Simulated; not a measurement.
**A point defect in TiO2: O vacancy**

A defect calculation: O vacancy in TiO2, supercell of 30 sites, in the charges +2, +1, 0.

Computed with an electronic-structure code (DFT PBE+U, scalar-relativistic, plane waves, PAW, unless a step's input says otherwise).

3 further runs of the same task are left out: 2 that didn't finish, 1 set aside as unsound or not needed.

### 1 Starting point

It takes space group I4_1/amd (No. 141, tetragonal). The conventional cell has a = 3.818 Å, b = 3.818 Å, c = 9.775 Å, α = 90.00°, β = 90.00°, γ = 90.00°. Ti (site symmetry -4m2) is surrounded by 6 O at 1.96 to 2.01 Å. O (site symmetry 2mm) has 3 Ti at 1.96 to 2.01 Å as nearest neighbours.

Coordinates:

```
CELL_PARAMETERS angstrom
-1.90900 1.90900 4.88756
1.90900 -1.90900 4.88756
1.90900 1.90900 -4.88756
ATOMIC_POSITIONS crystal
Ti 0.00000 0.00000 0.00000
Ti 0.75000 0.25000 0.50000
O 0.95530 0.45530 0.50000
O 0.20530 0.20530 0.00000
O 0.54470 0.04470 0.50000
O 0.79470 0.79470 0.00000
```

It goes back to an entry of the Materials Project.

It is the result of an earlier relaxation at this level (volume 11.87 Å³/atom; gap on the mesh: 2.65 eV).

### 2 Band edges over the zone of the host

File input.yaml:

```yaml
crystal:
  lattice:
    - [-1.9090003421, 1.9090003421, 4.8875564234]
    - [1.9090003421, -1.9090003421, 4.8875564234]
    - [1.9090003421, 1.9090003421, -4.8875564234]
  atoms:
    - { symbol: Ti, position: [0.0, 0.0, 0.0] }
    - { symbol: Ti, position: [0.75, 0.25, 0.5] }
    - { symbol: O, position: [0.955298175, 0.455298175, 0.5] }
    - { symbol: O, position: [0.205298175, 0.205298175, 0.0] }
    - { symbol: O, position: [0.544701825, 0.044701825, 0.5] }
    - { symbol: O, position: [0.794701825, 0.794701825, 0.0] }
basis:
  ecutwfc: 420
  xc_grid: 2
kpoints:
  mp_grid: { grid: [8, 8, 8] }
  band_path: { path: [VBM, CBM], npoints: 2 }
hamiltonian:
  xc: pbe
  hubbard: { sites: [{ species: Ti, l: d, u_eff: 4.0 }] }
scf:
  occupations: { method: gaussian, width: 0.01 }
output:
  forces: true
  stress: true
  eigenvalues: true
```

The run is started by

```sh
dft run input.yaml --threads 4 --pin off --max-ram 10240MiB --backend cpu --events-out ev --progress --plain --runs-dir out
```

What it wrote (excerpt; [...] marks lines left out):

```text
Warning: RAYON_NUM_THREADS=4 ignored (pool sized by the plan → 4); use --threads N
[...]
Ti: projections on atomic orbitals take those of the free atom [Ne] 3s2 3p6 3d2 4s2, of charge +0.00 (hamiltonian.pseudopotentials.projection_atoms); the dataset's partial waves leave at most 4.1e-7 of an orbital's norm unspanned inside its sphere
O: projections on atomic orbitals take those of the free atom [He] 2s2 2p4, of charge +0.00 (hamiltonian.pseudopotentials.projection_atoms); the dataset's partial waves leave at most 1.9e-8 of an orbital's norm unspanned inside its sphere
[...]
Pseudopotentials: kind: paw
Pseudopotential: Ti, paw, valence charge 12, recommended cutoff 420 eV (normal), Ti.paw
[...]
NSCF: frozen V_eff on 3 k-points
SCF converged after 9 iterations
Free energy (F): -7270.852809 eV
[...]
E sigma→0 (E₀):  -7270.852809 eV
Fermi energy:    8.343263 eV
[...]
--- Forces (eV/Å), atoms counted from 1 ---
  atom   1  Ti     0.00000000    -0.00000000     0.00000000
  atom   2  Ti     0.00000000     0.00000000     0.00000000
  atom   3  O      0.00000000    -0.00000000    -0.00023746
  atom   4  O      0.00000000     0.00000000    -0.00023746
  atom   5  O      0.00000000     0.00000000     0.00023746
  atom   6  O      0.00000000    -0.00000000     0.00023746
[...]
--- Stress (GPa, compression-positive) ---
        0.010104       0.000000      -0.000000
        0.000000       0.010104      -0.000000
        0.000000       0.000000       0.031124
  P = ⅓ Tr σ = 0.0171 GPa (0.171 kbar)
--- Band table (eV; the first three rows and the last of 59) ---
[...]
Occupation matrices written to <dir>
```

Wall time 5.2 s (4 threads of Arm Neoverse V2, shared host); peak memory 0.51 GiB.

The edges found: valence top at (0.000, 0.000, 0.427), conduction bottom at (0.000, 0.000, 0.000), gap 2.620 eV.

### 3 Dielectric tensors of the host

Changes to input.yaml since step 2:

```diff
@@ -14,6 +14,4 @@
   ecutwfc: 420
-  xc_grid: 2
 kpoints:
   mp_grid: { grid: [8, 8, 8] }
-  band_path: { path: [VBM, CBM], npoints: 2 }
 hamiltonian:
@@ -22,6 +20,7 @@
 scf:
-  occupations: { method: gaussian, width: 0.01 }
-output:
-  forces: true
-  stress: true
-  eigenvalues: true
+  occupations: { method: fixed }
+output: {}
+phonons:
+  method: dfpt
+  dielectric: true
+  rigid_motions: translations
```

The run is started by

```sh
dft run input.yaml --threads 4 --pin off --max-ram 10240MiB --backend cpu --events-out ev --progress --plain --runs-dir out
```

What it wrote (excerpt; [...] marks lines left out):

```text
Warning: RAYON_NUM_THREADS=4 ignored (pool sized by the plan → 4); use --threads N
Ti: projections on atomic orbitals take those of the free atom [Ne] 3s2 3p6 3d2 4s2, of charge +0.00 (hamiltonian.pseudopotentials.projection_atoms); the dataset's partial waves leave at most 4.1e-7 of an orbital's norm unspanned inside its sphere
[...]
        821.35      1           110.8551
  optical modes at Γ + LO–TO along q̂ = [0.0000, 0.0000, 1.0000]:
      ω (cm⁻¹)  modes    IR ((D/Å)²/amu)
        151.04      2             0.0000
        188.00      2             0.0000
        260.20      2           127.3038
        378.53      1             0.0000
        408.90      2            96.1834
        485.10      1             0.0000
        500.35      1             0.0000
        526.71      1             0.0000
        610.39      2             0.0000
        707.36      1            71.4313
```

Run time: 5.2 min. Hardware: 4 threads of Arm Neoverse V2, shared host; peak memory 2.8 GiB.

The static tensor (mean 36.16) goes into the defect inputs, where it screens the image charges.

### 4 Host supercell without the defect

File input.yaml:

```yaml
crystal:
  lattice:
    - [-5.7270010263, -1.9090003421, -4.8875564234]
    - [1.9090003421, -5.7270010263, 4.8875564234]
    - [-1.9090003421, 5.7270010263, 4.8875564234]
  atoms:
    - { symbol: Ti, position: [0.4, 0.8, 0.6] }
    - { symbol: Ti, position: [0.2, 0.4, 0.8] }
    - { symbol: Ti, position: [0.0, 0.0, 0.0] }
    - { symbol: Ti, position: [0.6, 0.2, 0.4] }
    - { symbol: Ti, position: [0.8, 0.6, 0.2] }
    - { symbol: Ti, position: [0.7, 0.65, 0.55] }
    - { symbol: Ti, position: [0.5, 0.25, 0.75] }
    - { symbol: Ti, position: [0.3, 0.85, 0.95] }
    - { symbol: Ti, position: [0.9, 0.05, 0.35] }
    - { symbol: Ti, position: [0.1, 0.45, 0.15] }
    - { symbol: O, position: [0.7, 0.855298175, 0.755298175] }
    - { symbol: O, position: [0.5, 0.455298175, 0.955298175] }
    - { symbol: O, position: [0.3, 0.055298175, 0.155298175] }
    - { symbol: O, position: [0.9, 0.255298175, 0.555298175] }
    - { symbol: O, position: [0.1, 0.655298175, 0.355298175] }
    - { symbol: O, position: [0.4, 0.005298175, 0.805298175] }
    - { symbol: O, position: [0.2, 0.605298175, 0.005298175] }
    - { symbol: O, position: [0.0, 0.205298175, 0.205298175] }
    - { symbol: O, position: [0.6, 0.405298175, 0.605298175] }
    - { symbol: O, position: [0.8, 0.805298175, 0.405298175] }
    - { symbol: O, position: [0.7, 0.444701825, 0.344701825] }
    - { symbol: O, position: [0.5, 0.044701825, 0.544701825] }
    - { symbol: O, position: [0.3, 0.644701825, 0.744701825] }
    - { symbol: O, position: [0.9, 0.844701825, 0.144701825] }
    - { symbol: O, position: [0.1, 0.244701825, 0.944701825] }
    - { symbol: O, position: [0.8, 0.394701825, 0.994701825] }
    - { symbol: O, position: [0.6, 0.994701825, 0.194701825] }
    - { symbol: O, position: [0.4, 0.594701825, 0.394701825] }
    - { symbol: O, position: [0.0, 0.794701825, 0.794701825] }
    - { symbol: O, position: [0.2, 0.194701825, 0.594701825] }
basis:
  ecutwfc: 420
  xc_grid: 2
kpoints:
  mp_grid: { grid: [2, 2, 2], shift: [0.5, 0.5, 0.5] }
hamiltonian:
  xc: pbe
  hubbard: { sites: [{ species: Ti, l: d, u_eff: 4.0 }] }
scf:
  occupations: { method: gaussian, width: 0.01 }
output:
  forces: true
  stress: true
  eigenvalues: true
  write_density: true
  write_potential: true
  elf: true
  volumetric_format: npy
```

The run is started by

```sh
dft run input.yaml --threads 4 --pin off --max-ram 10240MiB --backend cpu --events-out ev --progress --plain --runs-dir out
```

What it wrote (excerpt; [...] marks lines left out):

```text
Warning: RAYON_NUM_THREADS=4 ignored (pool sized by the plan → 4); use --threads N
Ti: projections on atomic orbitals take those of the free atom [Ne] 3s2 3p6 3d2 4s2, of charge +0.00 (hamiltonian.pseudopotentials.projection_atoms); the dataset's partial waves leave at most 4.1e-7 of an orbital's norm unspanned inside its sphere
[...]
  atom   5  Ti     0.00000000    -0.00000000    -0.00000000
  atom   6  Ti    -0.00000000     0.00000000     0.00000000
  atom   7  Ti    -0.00000000     0.00000000     0.00000000
  atom   8  Ti    -0.00000000     0.00000000     0.00000000
[...]
--- Stress (GPa, compression-positive) ---
        0.017519       0.000000       0.000000
       -0.000000       0.017519       0.000000
        0.000000       0.000000       0.030724
  P = ⅓ Tr σ = 0.0219 GPa (0.219 kbar)
--- Band table (eV) ---
[...]
Occupation matrices written to <dir>
```

It took 7.2 s on 4 threads of Arm Neoverse V2, shared host; peak memory 1.1 GiB.

Density in a lattice plane of the grid's cell (edges 7.77 and 7.77 Å, at 0.000 of the third edge), which holds Ti and O.

Ten even steps from ' ' (0.02 e/Å³) to '@' (9.95 e/Å³):
```
##--                                        --##
..                  ....                    ....
                ..--++--..                      
                --****--                        
                ::==--..                        
                  ..                            
                                                
                      ......                    
                    ..====::                    
                    ::++--..                    
                    ......                      
                                        ..----..
                                      ..==##++..
                              ..      ::**##--  
                          ..--==--..  ..::::    
            ......        --****--              
          ..--==::      ..--++--..              
......    ::----..        ....                  
####--    ....                                --
@@%%::                                      ::%%
```
Columns run along the first of these edges and rows up along the second, over one cell in 24 and 20 even steps from the bottom left corner. Atoms in the plane (fractional): Ti at (0.00, 0.00), O at (0.40, 0.81), O at (0.60, 0.19).

ELF in the same plane.

Ten even steps from '0' (0.00) to '9' (0.83):
```
672001000124420000000276
510110014899862001442145
001110169989972015775200
001000499549950026885200
000001699899510025653000
000001589962111002320000
000000244213565200000000
000000001269998400000000
001210003798899500000111
012210026998997200000110
001100027999973000000121
000000014677410010004774
000000000111002553147576
133100112100158996277673
453102688621599898257622
441038999722794598201013
110169999713898996100112
354179899302799962001101
567269983100355310000026
046125420100000000000174
```
Columns run along the first of these edges and rows up along the second, over one cell in 24 and 20 even steps from the bottom left corner. Atoms in the plane (fractional): Ti at (0.00, 0.00), O at (0.40, 0.81), O at (0.60, 0.19).

Both are smooth fields of the valence electrons: close to the nuclei they are not physical.

The highest ELF values outside the cores: 0.84 in the shell around O, 0.6 Å from O; 0.83 on the O–Ti line, 0.7 Å from O; 0.83 beside O, off the lines to its neighbours, 0.7 Å from O.

The supercell's rows, in vectors of the relaxed cell: -1 -2 -2; -1 1 -1; 2 0 1.

### 5 Making the defect

The atom at (0.700, 0.855, 0.755) of the supercell is taken out. The other atoms start on their ideal sites. Its neighbours are 2 Ti at 1.96 Å, 1 Ti at 2.01 Å.

### 6 Relaxing the defect, charge 0

Changes to input.yaml since step 4:

```diff
@@ -16,3 +16,2 @@
     - { symbol: Ti, position: [0.1, 0.45, 0.15] }
-    - { symbol: O, position: [0.7, 0.855298175, 0.755298175] }
     - { symbol: O, position: [0.5, 0.455298175, 0.955298175] }
@@ -36,2 +35,14 @@
     - { symbol: O, position: [0.2, 0.194701825, 0.594701825] }
+  host:
+    lattice:
+      - [-1.9090003421, 1.9090003421, 4.8875564234]
+      - [1.9090003421, -1.9090003421, 4.8875564234]
+      - [1.9090003421, 1.9090003421, -4.8875564234]
+    atoms:
+      - { symbol: Ti, position: [0.0, 0.0, 0.0] }
+      - { symbol: Ti, position: [0.75, 0.25, 0.5] }
+      - { symbol: O, position: [0.955298175, 0.455298175, 0.5] }
+      - { symbol: O, position: [0.205298175, 0.205298175, 0.0] }
+      - { symbol: O, position: [0.544701825, 0.044701825, 0.5] }
+      - { symbol: O, position: [0.794701825, 0.794701825, 0.0] }
 basis:
@@ -48,4 +59,7 @@
   forces: true
-  stress: true
+  stress: false
   eigenvalues: true
+  charged_corrections:
+    defect_position: [0.7, 0.85529817, 0.75529817]
+    epsilon: [[42.7312, 0.0, 0.0], [0.0, 42.7312, 0.0], [0.0, 0.0, 23.026]]
   write_density: true
@@ -54 +68,5 @@
   volumetric_format: npy
+relax:
+  adjacent_minimum: "off"
+  f_tol: 0.025
+  max_steps: 45
```

The run is started by

```sh
dft run input.yaml --threads 4 --pin off --max-ram 10240MiB --backend cpu --events-out ev --progress --plain --runs-dir out
```

What it wrote (excerpt; [...] marks lines left out):

```text
Warning: RAYON_NUM_THREADS=4 ignored (pool sized by the plan → 4); use --threads N
Ti: projections on atomic orbitals take those of the free atom [Ne] 3s2 3p6 3d2 4s2, of charge +0.00 (hamiltonian.pseudopotentials.projection_atoms); the dataset's partial waves leave at most 4.1e-7 of an orbital's norm unspanned inside its sphere
[...]
Fermi energy:    9.350594 eV
[...]
--- Forces (eV/Å), atoms counted from 1 ---
  atom   1  Ti     0.00038800    -0.00815880    -0.01513287
  atom   2  Ti    -0.00000000     0.00000000     0.02037620
  atom   3  Ti    -0.00038800     0.00815880    -0.01513287
  atom   4  Ti    -0.00260228    -0.00194396     0.00679256
  atom   5  Ti     0.00260228     0.00194396     0.00679256
  atom   6  Ti    -0.00000000     0.00000000     0.00048051
  atom   7  Ti    -0.00266077     0.00036907    -0.00991691
  atom   8  Ti    -0.00396138     0.01285616    -0.00641854
[...]
```

### 7 The log goes on: O vacancy (site e), charge +0, atoms relaxed at the host's cell

The log, continued:

```text
  atom  10  Ti     0.00396138    -0.01285616    -0.00641854
  atom  11  O     -0.00846574    -0.00061846     0.00093651
  atom  12  O      0.00357309    -0.00644390     0.00428280
  atom  13  O      0.00846574     0.00061846     0.00093651
  atom  14  O     -0.00357309     0.00644390     0.00428280
  atom  15  O      0.00075573     0.00066418    -0.00324500
  atom  16  O      0.00000000    -0.00000000    -0.00089527
  atom  17  O     -0.00075573    -0.00066418    -0.00324500
  atom  18  O      0.00179823     0.00664064    -0.00206308
  atom  19  O     -0.00179823    -0.00664064    -0.00206308
  atom  20  O      0.00000000    -0.00000000    -0.00027278
  atom  21  O     -0.00123745     0.00808247     0.00595738
  atom  22  O     -0.00637429     0.00237610    -0.00090110
  atom  23  O      0.00123745    -0.00808247     0.00595738
  atom  24  O      0.00637429    -0.00237610    -0.00090110
  atom  25  O     -0.00098689     0.00052621     0.00210064
  atom  26  O      0.00098689    -0.00052621     0.00210064
  atom  27  O      0.00433363     0.00380272     0.01230310
  atom  28  O     -0.00433363    -0.00380272     0.01230310
  atom  29  O      0.00000000    -0.00000000    -0.00905357
  max |Σ_I F_I| component: 2.61e-5 eV/Å
--- Band table (eV) ---
[... 4 lines left out ...]
Occupation matrices written to <dir>
--- Relaxed structure (5 steps of the walk, 5 accepted, 0 SCFs on fresh bases) ---
  F+E_penalty+E_count = -35784.25162663 eV   max|allowed force component| = 2.038e-2 eV/Å
  atoms:
    - { symbol: Ti, position: [0.3924040252580942, 0.7972753787309966, 0.5971870819456714] }
    - { symbol: Ti, position: [0.19999999999999998, 0.399002382448397, 0.7990023824483969] }
    - { symbol: Ti, position: [0.007595974741905836, 0.0047830566875772685, 0.004871353472902375] }
    - { symbol: Ti, position: [0.6055702695726524, 0.20171092643972366, 0.4036280690066437] }
    - { symbol: Ti, position: [0.7944297304273478, 0.5980577994339914, 0.19614065686707127] }
    - { symbol: Ti, position: [0.6999999999999998, 0.6475787833599919, 0.5475787833599918] }
    - { symbol: Ti, position: [0.5002027297098485, 0.2475107022830394, 0.7492501665774937] }
    - { symbol: Ti, position: [0.3003762768457627, 0.852576463519832, 0.9536815702594744] }
    - { symbol: Ti, position: [0.8997972702901514, 0.04904743686764507, 0.34730797257319074] }
    - { symbol: Ti, position: [0.0996237231542373, 0.4533052934137116, 0.1522001866740691] }
    - { symbol: O, position: [0.4953840669113155, 0.4485770247895615, 0.955409954255748] }
    - { symbol: O, position: [0.30225415476670203, 0.05219875353382464, 0.15996555196143047] }
    - { symbol: O, position: [0.9046159330886846, 0.26002588734443255, 0.5531929578782462] }
    - { symbol: O, position: [0.09774584523329793, 0.6577113971947284, 0.3499445987671226] }
    - { symbol: O, position: [0.3992109102652174, 0.006299000314468339, 0.8090917197646785] }
    - { symbol: O, position: [0.20000000000000004, 0.6053388688013691, 0.005338868801369051] }
    - { symbol: O, position: [0.0007890897347826474, 0.20988080949946106, 0.20708809004925097] }
    - { symbol: O, position: [0.5979138442565575, 0.40185316534989185, 0.6030056135446779] }
    - { symbol: O, position: [0.8020861557434427, 0.8050917692881204, 0.4039393210933343] }
    - { symbol: O, position: [0.7, 0.4392457499499761, 0.3392457499499761] }
    - { symbol: O, position: [0.5173793613217288, 0.047227719253984356, 0.5572314523488971] }
    - { symbol: O, position: [0.31289006791122154, 0.6488619843691515, 0.7529393701467821] }
    - { symbol: O, position: [0.8826206386782713, 0.8398520910271684, 0.1298483579322556] }
    - { symbol: O, position: [0.08710993208877843, 0.24004930223556054, 0.9359719164579301] }
    - { symbol: O, position: [0.7998568833140801, 0.3955843344052564, 0.9924050248760358] }
    - { symbol: O, position: [0.6001431166859198, 0.9925481415619556, 0.19572745109117617] }
    - { symbol: O, position: [0.4074237699122502, 0.6030276854763168, 0.40541547294957125] }
    - { symbol: O, position: [-0.007423769912250187, 0.797991703037321, 0.7956039155640666] }
    - { symbol: O, position: [0.19999999999999998, 0.1924882143825467, 0.5924882143825467] }
```

It took 57 s on 4 threads of Arm Neoverse V2, shared host; peak memory 1.3 GiB.

The steps of the relaxation:

```csv
step,energy from step 1 (eV/cell),largest force component (eV/Å)
1,0.0000,0.9040
2,-0.1622,0.3611
3,-0.1967,0.1350
4,-0.2113,0.0492
5,-0.2136,0.0204
```

Step 1 is the start.

The largest move, 0.12 Å, is shared by several atoms, O21 among them.

For the maps the cell is shifted so that the defect's site lies at its middle.

Density in a lattice plane of the grid's cell (edges 7.77 and 7.77 Å, at 0.481 of the third edge), which holds Ti and O.

Ten even steps from '0' (0.02 e/Å³) to '9' (9.51 e/Å³):
```
000000000000000012100000
000000000000000266200000
000000000000001475100000
000100000000001221000000
025630000000000000000000
179830000000000000000000
278410000000000000001100
122000000000000000134200
000000000000000000255200
000000000000000000232000
000001110000000000000000
000036630000000000000000
000268620000000000000000
000244200000000000000000
000000000000000110000000
000000000000002431000000
000000000000025630000000
000000000000013200000000
000000000000000000000000
000000000000000000000000
```
Columns run along the first of these edges and rows up along the second, over one cell in 24 and 20 even steps from the bottom left corner. Atoms in the plane (fractional): Ti at (0.10, 0.70), O at (0.68, 0.87).

ELF in the same plane.

Values, 12 rows by 12 columns:
```
0.05 0.03 0.04 0.26 0.57 0.25 0.05 0.62 0.68 0.80 0.45 0.02
0.11 0.05 0.08 0.33 0.53 0.11 0.24 0.82 0.60 0.79 0.12 0.08
0.10 0.60 0.60 0.07 0.06 0.01 0.23 0.68 0.56 0.09 0.06 0.08
0.59 0.16 0.48 0.07 0.06 0.02 0.07 0.09 0.04 0.15 0.69 0.42
0.27 0.26 0.09 0.15 0.07 0.19 0.64 0.44 0.16 0.78 0.69 0.65
0.08 0.28 0.13 0.07 0.07 0.67 0.93 0.57 0.40 0.80 0.82 0.37
0.24 0.20 0.46 0.64 0.46 0.65 0.73 0.16 0.14 0.48 0.32 0.03
0.05 0.16 0.51 0.61 0.07 0.23 0.09 0.04 0.14 0.08 0.01 0.01
0.14 0.09 0.31 0.08 0.06 0.05 0.15 0.74 0.82 0.62 0.05 0.04
0.33 0.07 0.07 0.05 0.03 0.04 0.66 0.69 0.78 0.57 0.03 0.21
0.13 0.03 0.03 0.01 0.01 0.06 0.68 0.80 0.58 0.09 0.04 0.12
0.01 0.01 0.01 0.03 0.16 0.06 0.16 0.12 0.30 0.65 0.27 0.02
```
Columns run along the first of these edges and rows up along the second, over one cell in 12 and 12 even steps from the bottom left corner. Atoms in the plane (fractional): Ti at (0.10, 0.70), O at (0.68, 0.87).

Both are smooth fields of the valence electrons: close to the nuclei they are not physical.

Outside the cores ELF peaks at 0.94 between the atoms, 2.0 Å from Ti; 0.84 in the shell around O, 0.6 Å from O; 0.83 beside O, off the lines to its neighbours, 0.7 Å from O.

[end of part 1 of 3]
